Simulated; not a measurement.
# SnO (P4/nmm): phonon calculation by linear response from a Python script

The task is a phonon calculation by linear response, for SnO (P4/nmm).

All numbers are computed with an electronic-structure code, driven from Python. Level of theory: DFT PBE, plane waves, PAW.

**Experimental background.**

In SnO powder at 20 K, the major $^{119}$Sn Mössbauer doublet has an isomer shift of $2.85 \pm 0.01$ mm/s relative to BaSnO$_3$; its quadrupole splitting, $1.38 \pm 0.01$ mm/s, is stable from 20 to 300 K [1]. The splitting tests the magnitude of the electric-field gradient directly, whereas the shift requires a calibration against computed electron densities at the nucleus.

Unintentionally doped (001) films have room-temperature in-plane Seebeck coefficients of $480 \pm 45$ and $523 \pm 7$ $\mu$V/K on YSZ, at Hall hole concentrations of $2.5$ and $3.8 \times 10^{18}$ cm$^{-3}$, and $616 \pm 26$ $\mu$V/K on sapphire, at $4.8 \times 10^{18}$ cm$^{-3}$ [2]. An assumed Hall factor of 1.8 raises these concentrations proportionally [2]. The largest coefficient accompanies the highest concentration, contrary to a rigid-band model with fixed scattering, so such a model cannot serve all three films.

For a transistor channel containing some SnO$_2$, an indirect Tauc plot of photoconductance gives a gap of 0.68 eV, attributed to SnO [3]. This is the value to set beside the calculated fundamental gap. Absorption gives 2.9 eV, reported as the direct gap of SnO [3], but the printed Tauc exponent is that for indirect transitions, which leaves this reading doubtful.

Sources

[1] "Debye Temperature Evaluation for Secondary Battery Cathode of α-SnxFe1−xOOH Nanoparticles Derived from the 57Fe- and 119Sn-Mössbauer Spectra" (2024, doi:10.3390/ijms25052488)
[2] "Plasma-assisted molecular beam epitaxy of SnO(001) films: Metastability, hole transport properties, Seebeck coefficient, and effective hole mass" (2020, arXiv:2007.13448)
[3] "Defect density of states of tin oxide and copper oxide p-type thin-film transistors" (2024, arXiv:2412.09533)

This is context; the session makes no direct comparison.

## Step 1: The system

Symmetry: P4/nmm, No. 129, tetragonal system. The conventional cell has a = 3.799 Å, b = 3.799 Å, c = 4.841 Å, α = 90.00°, β = 90.00°, γ = 90.00°. Sn (site symmetry 4mm) is surrounded by 4 O at 2.22 Å. O (site symmetry -4m2) has 4 Sn at 2.22 Å as nearest neighbours.

No structure file is read: the coordinates are typed or built in the script.

## Step 2: Script

File dfpt_sno.py:

```python
"""DFPT phonons of SnO."""

from dataclasses import dataclass
from pathlib import Path

import dft as az
import numpy as np


@dataclass(frozen=True)
class RunConfig:
    filling: str = "fixed"
    ecut: int = 420
    kgrid: tuple[int, ...] = (6, 6, 4)


cfg = RunConfig()

lattice = az.Lattice.of(
    [3.7986, 0.0, 0.0],
    [0.0, 3.7986, 0.0],
    [0.0, 0.0, 4.8408],
)
sites = [
    ("Sn", [0.5, 0.0, 0.2369]),
    ("Sn", [0.0, 0.5, 0.7631]),
    ("O", [0.0, 0.0, 0.0]),
    ("O", [0.5, 0.5, 0.0]),
]
sno = az.Crystal(lattice=lattice)
for symbol, position in sites:
    sno = sno.atom(symbol, position)

model = sno.calculation()
model = model.occupations(cfg.filling)
model = model.functional(az.Functional.PBE).basis(cfg.ecut)
model = model.kpoints(*cfg.kgrid)
model = model.phonons("dfpt")
outcome = model.run(threads=1, backend="cpu", runs_dir="runs")
ph = outcome.phonons

print("Gamma modes (1/cm):", " ".join(f"{w:.1f}" for w in ph.gamma_omega_inv_cm))
print("in meV:", " ".join(f"{w * 0.1239842:.2f}" for w in ph.gamma_omega_inv_cm))
```

## Step 3: The run

Launch:

```bash
> python dfpt_sno.py
```

The log of the run:

```text
Gamma modes (1/cm): 0.0 0.0 0.0 116.2 116.2 212.7 280.1 280.1 350.4 377.7 471.1 471.1
in meV: 0.00 0.00 0.00 14.40 14.40 26.37 34.73 34.73 43.45 46.83 58.41 58.41
```

It took 35 s on 1 thread of Arm Neoverse V2, shared host; peak memory 0.65 GiB.

## Step 4: Size and end state of the run

The report of the run holds:

| item | value |
| --- | --- |
| SCF cycles in all | 9 |
| k-points solved | 48 |
| plane waves | 1361 |
| bands | 24 |
| valence electrons | 40 |
| free energy (eV) | -13183.34497 |
| Fermi level (eV) | 10.085 |
| lowest empty less highest filled level on the mesh, by band count (eV) | 0.055 |

## Step 5: Phonon frequencies

Frequencies in cm⁻¹ (negative: imaginary):

| q | frequencies |
| --- | --- |
| 0.000 0.000 0.000 | 0 0 0 116 116 213 280 280 350 378 471 471 |

## Step 6: Results

| quantity | value |
| --- | --- |
| free energy | -13183.3450 eV (-3295.8362 eV/atom) |
| gap on the mesh | 0.05 eV |
| highest frequency | 471 cm⁻¹ |
| imaginary modes at these points | none |

In words: No mode at these points is imaginary. Only Γ was computed, so instabilities elsewhere in the zone are untested. The highest lies at 471 cm⁻¹ (14.1 THz). On the mesh the gap is 0.05 eV; the true edges may lie between its points. Gaps at this rung are as a rule too small against experiment. Notes:
- The cell isn't relaxed first, so the values belong to this volume.
- No non-analytic term is added, so at the zone centre the longitudinal optical modes of a polar crystal aren't split off.
- The starting cell is as deposited in a crystallographic database.
- The structure is taken as given; imaginary modes can come from an unrelaxed or unstable start.
